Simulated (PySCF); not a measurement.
**C4H9NO2: NMR shifts at several levels of theory**

Aim: compute the NMR shifts of C4H9NO2 (`CCCC[N+](=O)[O-]`) at several levels, and see how far they spread and what each costs.

The runs use PySCF 2.14.0, with density-fitted response routines of our own; the level of theory stands in each step. All values are computed, except where a source is named. Atoms are numbered from 0 throughout.

**Measured values to compare with.**

From Pretsch, Buehlmann, Badertscher, Structure Determination of Organic Compounds, 4th ed. (2009), for a solution: 1H shift of H14, H15 against TMS 4.47 ppm; 1H shift of H12, H13 against TMS 2.07 ppm; 1H shift of H10, H11 against TMS 1.5 ppm; 1H shift of H7, H8, H9 against TMS 1.07 ppm.

How close the calculation comes is told below.

### Step 1. The starting structure

16 atoms, charge 0, multiplicity 1; geometry from: GFN2-xTB.

Bonds of the start (Å): C0–C1 1.52, C1–C2 1.53, C2–C3 1.53, C3–N4 1.47, N4–O5 1.21, N4–O6 1.21, C0–H7 1.09, C0–H8 1.09, C0–H9 1.09, C1–H10 1.09, C1–H11 1.09, C2–H12 1.09, C2–H13 1.09, C3–H14 1.09, C3–H15 1.09.

### Step 2. Relaxing the molecule at PBE0-D3(BJ)/def2-SVP

The job: settings as JSON, then the geometry in Å.

```
{"job": {"xc": "PBE0", "basis": "def2-SVP", "d3": "d3bj", "grid": 1, "kind": "geom"}, "charge": 0, "multiplicity": 1}
C     -1.679432     0.525473     0.585133
C     -0.838790    -0.737736     0.434485
C      0.065304    -0.720971    -0.799790
C      1.060698     0.440088    -0.805495
N      1.937356     0.352512     0.376539
O      1.912545     1.273923     1.155954
O      2.620036    -0.636502     0.484681
H     -2.214939     0.742365    -0.336926
H     -1.063895     1.382771     0.845320
H     -2.408502     0.391674     1.379748
H     -0.232867    -0.878810     1.332015
H     -1.501617    -1.601438     0.351534
H      0.627203    -1.656005    -0.844442
H     -0.545808    -0.647230    -1.700925
H      0.558553     1.407156    -0.777836
H      1.696557     0.371675    -1.691404
```

The run is started by

```console
OMP_NUM_THREADS=1 python probes_run.py task.json out
```

The driver reads the jobs from task.json and runs them one after another.

The program printed:

```text
step   0  E = -362.29144548  max force = 0.013345
step   1  E = -362.29298886  max force = 0.002003
step   2  E = -362.29301629  max force = 0.001226
step   3  E = -362.29300435  max force = 0.001690
step   4  E = -362.29302268  max force = 0.000586
step   5  E = -362.29302544  max force = 0.001016
step   6  E = -362.29302789  max force = 0.000383
optimisation converged
```

Wall time 96 s (1 thread, shared host).

Relaxation path:

```csv
step,energy from step 0 (eV),largest force component (eV/Å)
0,0.0000,0.6862
1,-0.0420,0.1030
2,-0.0427,0.0630
3,-0.0424,0.0869
4,-0.0429,0.0301
5,-0.0430,0.0522
6,-0.0431,0.0197
```

Close pairs (by a distance rule), those that changed most:

```csv
bond,before (Å),after (Å),change (Å)
C3–N4,1.474,1.496,+0.021
C0–H7,1.088,1.102,+0.014
C0–H8,1.087,1.101,+0.014
C0–H9,1.087,1.100,+0.013
C2–H13,1.091,1.103,+0.012
C1–H10,1.092,1.104,+0.012
C2–C3,1.529,1.519,-0.011
C1–H11,1.092,1.102,+0.010
```

The next job starts from the end point, and lists it.

```csv
at the end point,value
point group (found at 0.08 Å tolerance),C1
"rotational constants (GHz, main isotopes)","4.228, 1.853, 1.607"
dipole moment (D),3.52
```

### Step 3. NMR shieldings: B97-D/pcSseg-1

The job: settings as JSON, then the geometry in Å.

```
{"job": {"kind": "nmr", "xc": "B97-D", "basis": "pcSseg-1", "pop": false}, "charge": 0, "multiplicity": 1}
C     -1.693202     0.509196     0.649225
C     -0.895562    -0.767712     0.430769
C      0.045140    -0.734275    -0.770487
C      1.056816     0.397950    -0.747387
N      1.877377     0.335303     0.501570
O      1.820907     1.276812     1.258351
O      2.529354    -0.668517     0.672389
H     -2.255007     0.794404    -0.255494
H     -1.042184     1.352773     0.926295
H     -2.420451     0.383728     1.464952
H     -0.310851    -0.999297     1.338379
H     -1.581030    -1.620876     0.299278
H      0.592975    -1.686385    -0.842778
H     -0.532946    -0.626458    -1.704221
H      0.596163     1.392137    -0.757471
H      1.770254     0.310498    -1.578714
```

Method: GIAO B97-D/pcSseg-1 NMR shielding, non-relativistic, gas phase.

The program printed:

```text
coarse grid: 13160 points
cycle   1  E = -362.3073953884  dE =  9.841e-01  |g| = 1.268e+00  |ddm| = 3.535e+00
cycle   2  E = -361.3290753367  dE =  9.783e-01  |g| = 2.693e+00  |ddm| = 2.397e+00
cycle   3  E = -362.5964015895  dE = -1.267e+00  |g| = 2.160e-01  |ddm| = 1.721e+00
cycle   4  E = -362.6009276615  dE = -4.526e-03  |g| = 1.762e-01  |ddm| = 2.949e-01
cycle   5  E = -362.6048608818  dE = -3.933e-03  |g| = 1.236e-01  |ddm| = 1.761e-01
cycle   6  E = -362.6078280508  dE = -2.967e-03  |g| = 2.548e-02  |ddm| = 9.263e-02
cycle   7  E = -362.6079620568  dE = -1.340e-04  |g| = 4.035e-03  |ddm| = 2.093e-02
cycle   8  E = -362.6079656047  dE = -3.548e-06  |g| = 6.982e-04  |ddm| = 4.497e-03
final grid: 126592 points
cycle   9  E = -362.6825399100  dE = -1.288e-04  |g| = 1.163e-02  |ddm| = 4.586e-02
cycle  10  E = -362.6824694588  dE =  7.045e-05  |g| = 2.187e-02  |ddm| = 2.201e-02
cycle  11  E = -362.6825658663  dE = -9.641e-05  |g| = 4.289e-03  |ddm| = 1.470e-02
cycle  12  E = -362.6825689109  dE = -3.045e-06  |g| = 5.846e-04  |ddm| = 2.868e-03
cycle  13  E = -362.6825689588  dE = -4.787e-08  |g| = 4.138e-04  |ddm| = 6.668e-04
cycle  14  E = -362.6825689773  dE = -1.844e-08  |g| = 2.854e-04  |ddm| = 4.282e-04
cycle  15  E = -362.6825689937  dE = -1.641e-08  |g| = 3.101e-05  |ddm| = 2.091e-04
cycle  16  E = -362.6825689939  dE = -2.384e-10  |g| = 5.779e-06  |ddm| = 3.662e-05
converged SCF energy = -362.6825689939

GIAO shielding tensors (ppm)
atom      isotropic    diamagn.    paramagn.     s11        s22        s33       span
  0 C      165.841     247.465     -81.624    152.562    165.071    179.892     27.330
  1 C      157.032     247.536     -90.504    147.547    157.554    165.995     18.448
  2 C      146.128     248.244    -102.116    139.989    143.827    154.568     14.579
  3 C      105.142     250.094    -144.952     67.509     83.664    164.252     96.743
  4 N     -124.554     312.626    -437.180   -238.748   -179.369     44.455    283.203
  5 O     -336.748     398.644    -735.391   -717.085   -407.272    114.114    831.199
  6 O     -295.230     399.558    -694.788   -654.673   -405.626    174.610    829.283
  7 H       30.814      30.073       0.741     27.287     28.610     36.546      9.259
  8 H       29.959      31.199      -1.240     25.136     29.496     35.246     10.110
  9 H       30.240      28.367       1.873     26.190     27.613     36.915     10.725
 10 H       29.984      31.759      -1.775     26.191     29.246     34.516      8.325
 11 H       29.939      29.835       0.104     24.692     28.946     36.181     11.489
 12 H       28.957      30.477      -1.520     24.911     27.032     34.926     10.015
 13 H       29.994      30.905      -0.912     26.313     28.521     35.147      8.834
 14 H       27.105      31.769      -4.664     25.840     26.462     29.012      3.172
 15 H       27.288      28.995      -1.707     25.003     26.519     30.342      5.340
```

Run time: 47 s. Hardware: 1 thread, shared host.

Shifts follow as δ = σ(reference) − σ, with reference shieldings (ppm) from runs at the same level and on the same kind of geometry: 1H TMS 31.41, 13C TMS 179.2, 15N NH3 260.8, 17O H2O 330.4. The references are single molecules in the gas phase, so shifts against H2O, NH3, PH3, H3PO4 or CFCl3 are not on the usual liquid scales and can be off by tens of ppm. Atoms listed in one row are averaged.

```csv
atoms,environment,σ (ppm),δ (ppm),measured
C3,sp3 CH2 bonded to N,105.1,74.0,–
C2,sp3 CH2,146.1,33.0,–
C1,sp3 CH2,157.0,22.1,–
C0,methyl carbon,165.8,13.3,–
"H14, H15",hydrogen on an sp3 CH2 bonded to N,27.20,4.21,4.47
"H12, H13",hydrogen on an sp3 CH2,29.48,1.93,2.07
"H10, H11",hydrogen on an sp3 CH2,29.96,1.45,1.50
"H7, H8, H9",hydrogen on a methyl carbon,30.34,1.07,1.07
N4,nitro nitrogen,-124.6,385.4,–
"O5, O6",oxygen bonded to N,-316.0,646.4,–
```

Measured data from: solution, not stated per compound (mostly CDCl3 or CCl4); Pretsch, Buehlmann, Badertscher, Structure Determination of Organic Compounds, 4th ed. (2009), against TMS.

### Step 4. Nuclear shieldings: HF/pcSseg-1

Same as in step 3 but for these lines:

```diff
@@ -1,2 +1,2 @@
-{"job": {"kind": "nmr", "xc": "B97-D", "basis": "pcSseg-1", "pop": false}, "charge": 0, "multiplicity": 1}
+{"job": {"kind": "nmr", "xc": "HF", "basis": "pcSseg-1", "pop": false}, "charge": 0, "multiplicity": 1}
 C     -1.693202     0.509196     0.649225
```

Method: GIAO HF/pcSseg-1 NMR shielding, non-relativistic, gas phase.

The program printed:

```text
final grid: 126592 points
cycle   1  E = -360.4447040885  dE =  1.705e+00  |g| = 1.139e+00  |ddm| = 3.383e+00
cycle   2  E = -360.5619220691  dE = -1.172e-01  |g| = 9.623e-01  |ddm| = 1.065e+00
cycle   3  E = -360.7118202134  dE = -1.499e-01  |g| = 7.249e-02  |ddm| = 4.859e-01
cycle   4  E = -360.7139503363  dE = -2.130e-03  |g| = 1.833e-02  |ddm| = 1.018e-01
cycle   5  E = -360.7140762255  dE = -1.259e-04  |g| = 5.072e-03  |ddm| = 2.567e-02
cycle   6  E = -360.7140876156  dE = -1.139e-05  |g| = 2.002e-03  |ddm| = 8.329e-03
cycle   7  E = -360.7140888596  dE = -1.244e-06  |g| = 9.306e-04  |ddm| = 2.808e-03
cycle   8  E = -360.7140890766  dE = -2.170e-07  |g| = 3.018e-04  |ddm| = 8.507e-04
cycle   9  E = -360.7140891143  dE = -3.764e-08  |g| = 9.856e-05  |ddm| = 3.724e-04
cycle  10  E = -360.7140891219  dE = -7.588e-09  |g| = 4.333e-05  |ddm| = 1.683e-04
cycle  11  E = -360.7140891237  dE = -1.772e-09  |g| = 1.661e-05  |ddm| = 9.186e-05
cycle  12  E = -360.7140891240  dE = -3.265e-10  |g| = 8.153e-06  |ddm| = 4.241e-05
converged SCF energy = -360.7140891240

GIAO shielding tensors (ppm)
atom      isotropic    diamagn.    paramagn.     s11        s22        s33       span
  0 C      178.506     245.754     -67.249    167.181    178.278    190.058     22.877
  1 C      174.080     245.069     -70.989    166.452    175.137    180.651     14.199
  2 C      164.356     245.820     -81.464    158.195    164.631    170.243     12.048
  3 C      120.286     246.889    -126.603     85.323     98.307    177.227     91.904
  4 N     -234.224     311.813    -546.036   -416.412   -379.584     93.325    509.737
  5 O     -382.198     397.180    -779.378   -784.493   -523.567    161.466    945.959
  6 O     -339.978     398.064    -738.042   -715.638   -513.080    208.786    924.423
  7 H       31.080      29.717       1.363     26.941     28.689     37.609     10.669
  8 H       30.323      30.323       0.001     24.982     29.670     36.319     11.337
  9 H       30.469      28.568       1.901     25.759     27.393     38.255     12.497
 10 H       30.626      31.154      -0.528     26.352     29.461     36.066      9.715
 11 H       30.427      30.213       0.213     24.639     28.830     37.812     13.174
 12 H       29.289      30.360      -1.072     24.660     27.080     36.126     11.466
 13 H       30.544      30.800      -0.256     26.361     28.552     36.717     10.356
 14 H       27.424      30.513      -3.089     25.869     26.439     29.966      4.098
 15 H       27.700      28.829      -1.130     25.483     25.868     31.748      6.265
```

Run time: 18 s. Hardware: 1 thread, shared host.

This run: δ C3 70.6, C2 26.5, C1 16.8, C0 12.3, H14 4.12, H12 1.77 ppm (means over like atoms).

### Step 5. NMR shieldings: BLYP/pcSseg-1

Same as in step 4 but for these lines:

```diff
@@ -1,2 +1,2 @@
-{"job": {"kind": "nmr", "xc": "HF", "basis": "pcSseg-1", "pop": false}, "charge": 0, "multiplicity": 1}
+{"job": {"kind": "nmr", "xc": "BLYP", "basis": "pcSseg-1", "pop": false}, "charge": 0, "multiplicity": 1}
 C     -1.693202     0.509196     0.649225
```

Level: GIAO BLYP/pcSseg-1 NMR shielding, non-relativistic, gas phase.

The program printed:

```text
coarse grid: 13160 points
cycle   1  E = -362.3910220551  dE =  1.005e+00  |g| = 1.318e+00  |ddm| = 3.537e+00
cycle   2  E = -361.2927857210  dE =  1.098e+00  |g| = 2.862e+00  |ddm| = 2.547e+00
cycle   3  E = -362.6982308316  dE = -1.405e+00  |g| = 2.403e-01  |ddm| = 1.815e+00
cycle   4  E = -362.7024748880  dE = -4.244e-03  |g| = 2.128e-01  |ddm| = 3.312e-01
cycle   5  E = -362.7077315565  dE = -5.257e-03  |g| = 1.543e-01  |ddm| = 2.103e-01
cycle   6  E = -362.7122703167  dE = -4.539e-03  |g| = 2.659e-02  |ddm| = 1.103e-01
cycle   7  E = -362.7124127335  dE = -1.424e-04  |g| = 4.711e-03  |ddm| = 2.272e-02
cycle   8  E = -362.7124174344  dE = -4.701e-06  |g| = 7.794e-04  |ddm| = 5.207e-03
final grid: 126592 points
cycle   9  E = -362.8072430453  dE = -4.325e-05  |g| = 1.237e-02  |ddm| = 3.669e-02
cycle  10  E = -362.8071414236  dE =  1.016e-04  |g| = 2.565e-02  |ddm| = 2.519e-02
cycle  11  E = -362.8072731472  dE = -1.317e-04  |g| = 3.697e-03  |ddm| = 1.759e-02
cycle  12  E = -362.8072756893  dE = -2.542e-06  |g| = 5.066e-04  |ddm| = 2.265e-03
cycle  13  E = -362.8072757297  dE = -4.037e-08  |g| = 3.431e-04  |ddm| = 6.861e-04
cycle  14  E = -362.8072757469  dE = -1.719e-08  |g| = 1.831e-04  |ddm| = 3.259e-04
cycle  15  E = -362.8072757533  dE = -6.410e-09  |g| = 2.612e-05  |ddm| = 1.265e-04
cycle  16  E = -362.8072757534  dE = -1.398e-10  |g| = 7.549e-06  |ddm| = 2.391e-05
converged SCF energy = -362.8072757534

GIAO shielding tensors (ppm)
atom      isotropic    diamagn.    paramagn.     s11        s22        s33       span
  0 C      162.079     246.651     -84.572    147.906    161.354    176.976     29.070
  1 C      152.492     246.792     -94.300    142.767    152.872    161.837     19.070
  2 C      140.945     247.510    -106.565    134.470    138.540    149.826     15.356
  3 C       98.779     249.709    -150.930     59.071     76.610    160.656    101.585
  4 N     -138.259     311.990    -450.249   -258.084   -192.804     36.112    294.195
  5 O     -357.081     399.628    -756.709   -747.789   -428.720    105.266    853.055
  6 O     -312.387     400.658    -713.045   -680.350   -426.600    169.790    850.140
  7 H       30.780      30.051       0.729     27.332     28.604     36.405      9.072
  8 H       29.910      31.218      -1.308     25.140     29.471     35.120      9.980
  9 H       30.195      28.310       1.885     26.207     27.640     36.738     10.530
 10 H       29.933      31.740      -1.807     26.190     29.264     34.345      8.155
 11 H       29.880      29.720       0.160     24.679     28.984     35.978     11.299
 12 H       28.913      30.426      -1.513     24.932     27.013     34.795      9.863
 13 H       29.951      30.844      -0.893     26.355     28.549     34.948      8.592
 14 H       27.045      31.875      -4.829     25.846     26.406     28.885      3.040
 15 H       27.242      28.998      -1.756     25.013     26.544     30.170      5.157
```

It took 50 s on 1 thread, shared host.

In short: δ C3 76.5, C2 34.4, C1 22.8, C0 13.2, H14 4.22, H12 1.93 ppm (means over like atoms).

(Continued in part 2 of 2.)
